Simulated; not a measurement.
# AlN with one O guest: a line through a two-coordinate scan, part 2 of 2

One line of a two-coordinate grid on AlN with one O guest (13 atoms in the cell, cell charge −2): place of O13 along a1 is varied, at place of O13 along a2 = 0.250.

DFT LDA, scalar-relativistic, plane waves, PAW. The steps go on from the part before.

## 9. Point (2/8, 2/8) of the map's two axes

input.yaml reads:

```yaml
crystal:
  lattice:
    - [-4.6332595461, -2.6750136462, 0.0]
    - [-4.6332595461, 2.6750136462, 0.0]
    - [-3.0888396974, 0.0, -4.9429778715]
  atoms:
    - { symbol: Al, position: [0.333832851, 0.0004995176, 0.9985014471] }
    - { symbol: Al, position: [0.0004995176, 0.6671661843, 0.9985014471] }
    - { symbol: Al, position: [0.6671661843, 0.333832851, 0.9985014471] }
    - { symbol: Al, position: [0.5004995176, 0.833832851, 0.4985014471] }
    - { symbol: Al, position: [0.1671661843, 0.5004995176, 0.4985014471] }
    - { symbol: Al, position: [0.833832851, 0.1671661843, 0.4985014471] }
    - { symbol: "N", position: [0.461167149, 0.1278338157, 0.6164985529] }
    - { symbol: "N", position: [0.1278338157, 0.7945004824, 0.6164985529] }
    - { symbol: "N", position: [0.7945004824, 0.461167149, 0.6164985529] }
    - { symbol: "N", position: [0.6278338157, 0.961167149, 0.1164985529] }
    - { symbol: "N", position: [0.2945004824, 0.6278338157, 0.1164985529] }
    - { symbol: "N", position: [0.961167149, 0.2945004824, 0.1164985529] }
    - { symbol: O, position: [0.3337701209, 0.583832851, 0.7485014471] }
total_charge: -2
basis:
  ecutwfc: 420
kpoints:
  mp_grid: { grid: [6, 6, 4] }
hamiltonian:
  xc: lda
scf:
  occupations: { method: gaussian, width: 0.05 }
output:
  forces: true
  stress: true
  eigenvalues: true
  write_density: true
  write_potential: true
  elf: true
  volumetric_format: npy
```

Launch:

```
> dft run input.yaml --threads 4 --pin off --max-ram 8192MiB --backend cpu --events-out ev --progress --plain --runs-dir out
```

The log of the run (excerpt; [...] marks lines left out):

```text
Warning: RAYON_NUM_THREADS=4 ignored (pool sized by the plan → 4); use --threads N
[...]
Pseudopotentials: kind: paw
Pseudopotential: Al, paw, valence charge 3, recommended cutoff 420 eV (normal), Al.paw
Pseudopotential: N, paw, valence charge 5, recommended cutoff 420 eV (normal), N.paw
Pseudopotential: O, paw, valence charge 6, recommended cutoff 420 eV (normal), O.paw
Functional definition: SPW92
[...]
Crystal: 13 atoms, lattice volume = 122.527 Å³
Basis set: ecut = 420 eV, 2375 PW (Γ)
Bands: 41, of which v1, the nominal top of the filled ones, is band 28 counted from 1 (27 counted from 0)
Symmetry: 1 space group operations
Space group: P1 (ITA 1), of the structure as read, at distance tolerance 5.0e-5 Å
k-points: 76 of 144 (time reversal used)
[...]
SCF iter   1: F=—  HF=-5864.570894 eV  |F-HF|=—  |Δ(HF+E_count)|=         —  Δρ=8.44e-2  dr2=1.06e1  ethr=1.77e-3  ⟨swp⟩=7.0  Hψ=16291  notcnv=0  defer=100
[...]
SCF converged after 10 iterations
Free energy (F): -5861.609095 eV
[...]
E sigma→0 (E₀):  -5861.607700 eV
Entropy (-TS):   -0.002788 eV (-0.214 meV/atom)
Fermi energy:    13.139648 eV
[...]
--- Forces (eV/Å), atoms counted from 1 ---
  atom   1  Al     0.55044518    -0.10055785     0.04742725
  atom   2  Al     0.27556325     1.33870438    -2.59714110
  atom   3  Al    -0.48150788    -0.16645078     0.53188456
  atom   4  Al    -2.46668313    -1.07867617     1.86997627
  atom   5  Al     0.77633670     0.55406626     0.87001403
  atom   6  Al    -0.03807053     0.57840945     0.42253641
  atom   7  N      0.63784684    -0.16684005    -0.45763285
  atom   8  N      4.55652087     7.49904486     5.57356135
[...]
--- Stress (GPa, compression-positive) ---
        1.611735      11.682457       2.724872
       11.682458      12.362364       1.347845
        2.724871       1.347845      19.505017
  P = ⅓ Tr σ = 11.1597 GPa (111.597 kbar)
--- Band table (eV; the first three rows and the last of 76) ---
[...]
```

Run time: 27 s. Hardware: 4 threads of Intel Xeon Platinum 8375C at 2.90GHz (Ice Lake), shared host; peak memory 0.63 GiB.

## 10. The run at (3/8, 2/8) of the map's two axes

input.yaml, as its differences from that of step 9:

```diff
@@ -18,3 +18,3 @@
     - { symbol: "N", position: [0.961167149, 0.2945004824, 0.1164985529] }
-    - { symbol: O, position: [0.3337701209, 0.583832851, 0.7485014471] }
+    - { symbol: O, position: [0.3754367875, 0.5004995176, 0.7485014471] }
 total_charge: -2
```

Launch:

```
> dft run input.yaml --threads 4 --pin off --max-ram 8192MiB --backend cpu --events-out ev --progress --plain --runs-dir out
```

The log of the run (excerpt; [...] marks lines left out):

```text
Warning: RAYON_NUM_THREADS=4 ignored (pool sized by the plan → 4); use --threads N
[...]
[... 5 set-up lines as earlier in the session ...]
[...]
Crystal: 13 atoms, lattice volume = 122.527 Å³
Basis set: ecut = 420 eV, 2375 PW (Γ)
Bands: 41, of which v1, the nominal top of the filled ones, is band 28 counted from 1 (27 counted from 0)
[... 2 set-up lines as earlier in the session ...]
k-points: 76 of 144 (time reversal used)
[...]
SCF iter   1: F=—  HF=-5866.098780 eV  |F-HF|=—  |Δ(HF+E_count)|=         —  Δρ=7.67e-2  dr2=6.44e0  ethr=1.77e-3  ⟨swp⟩=6.9  Hψ=16019  notcnv=0  defer=98
[...]
SCF converged after 8 iterations
Free energy (F): -5864.077965 eV
[...]
E sigma→0 (E₀):  -5864.077556 eV
Entropy (-TS):   -0.000817 eV (-0.063 meV/atom)
Fermi energy:    12.414950 eV
[...]
--- Forces (eV/Å), atoms counted from 1 ---
  atom   1  Al    -0.87094432     0.58085885     0.69546384
  atom   2  Al    -0.02535757    -1.55572154     1.03900154
  atom   3  Al     1.14411514     1.03088626     1.49724359
  atom   4  Al     0.69932712    -0.72169908    -1.06235778
  atom   5  Al    -0.71635478     0.14311360    -0.56537842
  atom   6  Al    -0.04452183     0.81338205    -0.22633849
  atom   7  N      2.91821955    -1.42751866     0.83747948
  atom   8  N      1.76048023    11.89657609     5.85311596
[...]
--- Stress (GPa, compression-positive) ---
       -1.227798       8.464847       0.512820
        8.464847      23.690620       6.000015
        0.512820       6.000015       0.688647
  P = ⅓ Tr σ = 7.7172 GPa (77.172 kbar)
--- Band table (eV; the first three rows and the last of 76) ---
[...]
```

Wall time 24 s (4 threads of Intel Xeon Platinum 8375C at 2.90GHz (Ice Lake), shared host); peak memory 0.6 GiB.

## 11. Point (4/8, 2/8) of the map's two axes

input.yaml, as its differences from that of step 10:

```diff
@@ -18,3 +18,3 @@
     - { symbol: "N", position: [0.961167149, 0.2945004824, 0.1164985529] }
-    - { symbol: O, position: [0.3754367875, 0.5004995176, 0.7485014471] }
+    - { symbol: O, position: [0.4171034542, 0.4171661843, 0.7485014471] }
 total_charge: -2
@@ -32,5 +32 @@
   eigenvalues: true
-  write_density: true
-  write_potential: true
-  elf: true
-  volumetric_format: npy
```

Launch:

```
> dft run input.yaml --threads 4 --pin off --max-ram 8192MiB --backend cpu --events-out ev --progress --plain --runs-dir out
```

The log of the run (excerpt; [...] marks lines left out):

```text
[...]
SCF converged after 8 iterations
Free energy (F): -5865.485512 eV
[...]
E sigma→0 (E₀):  -5865.485512 eV
Fermi energy:    11.742210 eV
[...]
--- Forces (eV/Å), atoms counted from 1 ---
  atom   1  Al    -1.83350684     1.02440489     1.66466012
  atom   2  Al     0.02999249    -2.09998528     1.66482078
  atom   3  Al     1.80325921     1.07534120     1.66383982
  atom   4  Al     1.14737376    -0.77133897    -1.28062243
  atom   5  Al    -1.24239356    -0.60812635    -1.28164888
  atom   6  Al     0.09498673     1.37942423    -1.28060563
  atom   7  N      6.89171613    -3.87934617     2.96832917
  atom   8  N     -0.08818858     7.90771111     2.96836305
[...]
--- Stress (GPa, compression-positive) ---
       10.369689      -0.014225       0.005529
       -0.014225      10.385066       0.003157
        0.005529       0.003157      -6.396923
  P = ⅓ Tr σ = 4.7859 GPa (47.859 kbar)
--- Band table (eV; the first three rows and the last of 76) ---
[...]
```

Run time: 18 s. Hardware: 4 threads of Intel Xeon Platinum 8375C at 2.90GHz (Ice Lake), shared host; peak memory 0.59 GiB.

## 12. A run with other settings

input.yaml, as its differences from that of step 11:

```diff
@@ -19,7 +19,7 @@
     - { symbol: O, position: [0.4171034542, 0.4171661843, 0.7485014471] }
-total_charge: -2
+total_charge: -3
 basis:
-  ecutwfc: 420
+  ecutwfc: "350 eV"
 kpoints:
-  mp_grid: { grid: [6, 6, 4] }
+  mp_grid: { grid: [6, 6, 4], shift: [0.5, 0.5, 0.5] }
 hamiltonian:
@@ -30,3 +30,3 @@
   forces: true
+  eigenvalues: true
   stress: true
-  eigenvalues: true
```

Launch:

```
> dft run input.yaml --threads 4 --pin off --max-ram 8192MiB --backend cpu --events-out ev --progress --plain --runs-dir out
```

The log of the run (excerpt; [...] marks lines left out):

```text
Warning: basis.ecutwfc = 350 eV is below the records' recommended 420 eV, and the density's cutoff is lower with it unless basis.ecutrho_ratio is high enough to keep the records' density cutoff: compare with a run at a higher cutoff
Warning: RAYON_NUM_THREADS=4 ignored (pool sized by the plan → 4); use --threads N
[...]
[... 5 set-up lines as earlier in the session ...]
[...]
Crystal: 13 atoms, lattice volume = 122.527 Å³
Basis set: ecut = 350 eV, 1809 PW (Γ)
Bands: 42, of which v1, the nominal top of the filled ones, is band 29 counted from 1 (28 counted from 0)
[... 2 set-up lines as earlier in the session ...]
k-points: 72 of 144 (time reversal used)
[...]
SCF iter   9: F=-5852.005598 eV  HF=-5852.005598 eV  |F-HF|=1.57e-8  |Δ(HF+E_count)|=   2.50e-7  Δρ=4.74e-6  dr2=2.66e-8  ethr=1.75e-10  ⟨swp⟩=13.0  Hψ=16403  notcnv=0
[...]
SCF converged after 9 iterations
Free energy (F): -5852.005598 eV
[...]
E sigma→0 (E₀):  -5852.001944 eV
Entropy (-TS):   -0.007307 eV (-0.562 meV/atom)
Fermi energy:    13.098388 eV
[...]
--- Forces (eV/Å), atoms counted from 1 ---
  atom   1  Al    -1.23532778     0.73839119     1.70580263
  atom   2  Al    -0.02361030    -1.44160136     1.70103061
  atom   3  Al     1.26439479     0.69528135     1.69835183
  atom   4  Al     1.05674566    -0.66302753    -0.98649980
  atom   5  Al    -1.10237187    -0.58423907    -0.98773341
  atom   6  Al     0.04593664     1.25110592    -0.99089440
  atom   7  N      6.77780905    -3.99736489     2.97368225
  atom   8  N      0.06209402     7.86441567     2.98807712
[...]
--- Stress (GPa, compression-positive) ---
        4.417090      -0.003562       0.025012
       -0.003562       4.501893       0.012571
        0.025012       0.012572      -7.399435
  P = ⅓ Tr σ = 0.5065 GPa (5.065 kbar)
--- Band table (eV; the first three rows and the last of 72) ---
[...]
```

It took 10 s on 4 threads of Intel Xeon Platinum 8375C at 2.90GHz (Ice Lake), shared host; peak memory 0.54 GiB.

## 13. Can this result be trusted?

The run converged and reported no error, with warnings (cutoff below recommended). Its log warns: «basis.ecutwfc = 350 eV is below the records' recommended 420 eV ...»

In the input, total_charge is -3. The net charge is not the one intended, so the run treats another number of electrons.

To undo it: set total_charge to -2.

```csv
run,ending,energy change,pressure (GPa),gap (eV),force (eV/Å),cycles,time
step 11,converged,-,4.8,0.80,8.45,8,18 s
altered,converged,not comparable,0.5,0.00,8.41,9,10 s
```

After a change of charge the difference of the totals has no physical meaning; the pressure goes from 4.8 to 0.5 GPa, the Fermi level moves into a band, so no gap parts filled from empty levels (it was 0.80 eV) and the largest force goes from 8.45 to 8.41 eV/Å. The cutoff and k-point mesh changed too. The cutoff is under what these potentials recommend, as the log warns, so basis error is mixed in. Cost: 9 SCF cycles against 8, 10 s against 18 s.

## 14. Grid point (5/8, 2/8) of the map's two axes

input.yaml, as its differences from that of step 11:

```diff
@@ -18,3 +18,3 @@
     - { symbol: "N", position: [0.961167149, 0.2945004824, 0.1164985529] }
-    - { symbol: O, position: [0.4171034542, 0.4171661843, 0.7485014471] }
+    - { symbol: O, position: [0.4587701209, 0.333832851, 0.7485014471] }
 total_charge: -2
@@ -32 +32,5 @@
   eigenvalues: true
+  write_density: true
+  write_potential: true
+  elf: true
+  volumetric_format: npy
```

Launch:

```
> dft run input.yaml --threads 4 --pin off --max-ram 8192MiB --backend cpu --events-out ev --progress --plain --runs-dir out
```

The log of the run (excerpt; [...] marks lines left out):

```text
[...]
SCF converged after 9 iterations
Free energy (F): -5864.069191 eV
[...]
E sigma→0 (E₀):  -5864.068846 eV
Entropy (-TS):   -0.000690 eV (-0.053 meV/atom)
Fermi energy:    12.442641 eV
[...]
--- Forces (eV/Å), atoms counted from 1 ---
  atom   1  Al    -1.53095600     0.37835816     1.12718642
  atom   2  Al     0.09231283    -0.92291021     0.86832823
  atom   3  Al     1.61776127     0.73055564     1.24239801
  atom   4  Al     0.66139339    -0.61094980    -0.11270262
  atom   5  Al    -0.37745227    -0.46672912    -0.61538507
  atom   6  Al    -0.11321368     0.90125580    -1.12548000
  atom   7  N     11.30033655    -4.13086862     5.96787891
  atom   8  N      0.08603669     3.20326704     0.85255196
[...]
--- Stress (GPa, compression-positive) ---
       24.763774      -6.655495       5.621752
       -6.655495      -2.216950      -2.492628
        5.621752      -2.492629       0.660867
  P = ⅓ Tr σ = 7.7359 GPa (77.359 kbar)
--- Band table (eV; the first three rows and the last of 76) ---
[...]
```

Wall time 24 s (4 threads of Intel Xeon Platinum 8375C at 2.90GHz (Ice Lake), shared host); peak memory 0.63 GiB.

## 15. Grid point (6/8, 2/8) of the map's two axes

input.yaml, as its differences from that of step 14:

```diff
@@ -18,3 +18,3 @@
     - { symbol: "N", position: [0.961167149, 0.2945004824, 0.1164985529] }
-    - { symbol: O, position: [0.4587701209, 0.333832851, 0.7485014471] }
+    - { symbol: O, position: [0.5004367875, 0.2504995176, 0.7485014471] }
 total_charge: -2
```

Launch:

```
> dft run input.yaml --threads 4 --pin off --max-ram 8192MiB --backend cpu --events-out ev --progress --plain --runs-dir out
```

The log of the run (excerpt; [...] marks lines left out):

```text
[...]
SCF converged after 10 iterations
Free energy (F): -5861.558145 eV
[...]
E sigma→0 (E₀):  -5861.556909 eV
Entropy (-TS):   -0.002472 eV (-0.190 meV/atom)
Fermi energy:    13.089092 eV
[...]
--- Forces (eV/Å), atoms counted from 1 ---
  atom   1  Al     1.02884505    -0.67839586    -2.62993290
  atom   2  Al     0.29098643     0.45092765     0.19971921
  atom   3  Al    -0.24594643    -0.06316614     0.36227675
  atom   4  Al     0.63910716    -0.55804183     0.68628691
  atom   5  Al     0.73674796     0.62010239     0.74852389
  atom   6  Al    -2.13685949    -1.54588784     1.81678123
  atom   7  N      8.75071754     0.16547317     5.63699825
  atom   8  N      0.17015385     0.56382432    -0.31907898
[...]
--- Stress (GPa, compression-positive) ---
       19.364018       1.045941       2.850398
        1.045940      -5.446119       1.986128
        2.850399       1.986128      19.527266
  P = ⅓ Tr σ = 11.1484 GPa (111.484 kbar)
--- Band table (eV; the first three rows and the last of 76) ---
[...]
```

Wall time 21 s (4 threads of Intel Xeon Platinum 8375C at 2.90GHz (Ice Lake), shared host); peak memory 0.63 GiB.

## 16. The run at (7/8, 2/8) of the map's two axes

input.yaml, as its differences from that of step 15:

```diff
@@ -18,3 +18,3 @@
     - { symbol: "N", position: [0.961167149, 0.2945004824, 0.1164985529] }
-    - { symbol: O, position: [0.5004367875, 0.2504995176, 0.7485014471] }
+    - { symbol: O, position: [0.5421034542, 0.1671661843, 0.7485014471] }
 total_charge: -2
@@ -32,5 +32 @@
   eigenvalues: true
-  write_density: true
-  write_potential: true
-  elf: true
-  volumetric_format: npy
```

Launch:

```
> dft run input.yaml --threads 4 --pin off --max-ram 8192MiB --backend cpu --events-out ev --progress --plain --runs-dir out
```

The log of the run (excerpt; [...] marks lines left out):

```text
[...]
SCF converged after 10 iterations
Free energy (F): -5859.299408 eV
[...]
E sigma→0 (E₀):  -5859.297899 eV
Entropy (-TS):   -0.003019 eV (-0.232 meV/atom)
Fermi energy:    13.140128 eV
[...]
--- Forces (eV/Å), atoms counted from 1 ---
  atom   1  Al     3.42098793    -0.01709217    -6.30842907
  atom   2  Al     0.18628238     0.35226337     0.08576370
  atom   3  Al    -0.50386822    -0.00399585     0.23909181
  atom   4  Al     0.24607718    -0.39569474     0.39840344
  atom   5  Al     0.81058381     0.66140007     0.86678861
  atom   6  Al    -4.35714000    -3.36779315     5.52726190
  atom   7  N     16.28113077     3.73897378    11.97743977
  atom   8  N     -0.12513074    -0.18852779    -0.55682215
[...]
--- Stress (GPa, compression-positive) ---
       24.805179       8.617672       4.335181
        8.617672      -3.893203       1.335893
        4.335179       1.335893      38.621575
  P = ⅓ Tr σ = 19.8445 GPa (198.445 kbar)
--- Band table (eV; the first three rows and the last of 76) ---
[...]
```

It took 18 s on 4 threads of Intel Xeon Platinum 8375C at 2.90GHz (Ice Lake), shared host; peak memory 0.62 GiB.

## 17. What came out

What follows sums up all 2 parts.

```
place of O13 along a1  step  energy (eV)  slope (eV per unit fraction)  pressure (GPa)  band gap on the k-mesh (eV)  largest force on an atom (eV/Å)
                0.000     3          7.8                          −0.2            26.0                         0.00                             29.8
                0.125     6          6.1                         −21.1            19.7                         0.00                             20.6
                0.250     9          3.9                         −15.6            11.2                         0.00                             10.4
                0.375    10          1.4                         −20.4             7.7                         0.00                             13.4
                0.500    11          0.0                           0.0             4.8                         0.80                              8.4
                0.625    14          1.4                          20.7             7.7                         0.00                             13.4
                0.750    15          3.9                          15.8            11.1                         0.00                             10.4
                0.875    16          6.2                          21.0            19.8                         0.00                             20.6
```

Energies count from the lowest point of the line. Slopes come from the forces (and the stress, where the cell changes), not from differences of energies.

```csv
run,outcome
"step 4, run with total_charge -1, ecutwfc 500 eV (against step 3)","converged, 9 SCF cycles; not a sound result"
"step 7, run with an altered structure (against step 6)","result refused, 9 SCF cycles"
"step 12, run with total_charge -3, ecutwfc 350 eV, mp_grid.shift [0.5, 0.5, 0.5] (against step 11)","converged, 9 SCF cycles; not a sound result"
```

What this shows: Along the line the energy is lowest at 0.500. The highest point computed, at 0.000, lies 7.8 eV above the lowest. The gap on the mesh reads zero on part of the line; semilocal functionals close small gaps early. This is one cut through a surface in two coordinates; the map's lowest point lies off it. The host is rigid and the atom is kept to this plane, so wells and barriers of the map are not those of diffusion. The cell is charged and small, and no correction for images or background is made. The gap on the mesh closes on part of the grid. Spin polarisation is off in the runs that give these values; a magnetic solution could lie lower. Where forces pass 15 eV/Å atoms stand far too close, the PAW spheres overlap strongly and those numbers are rough.
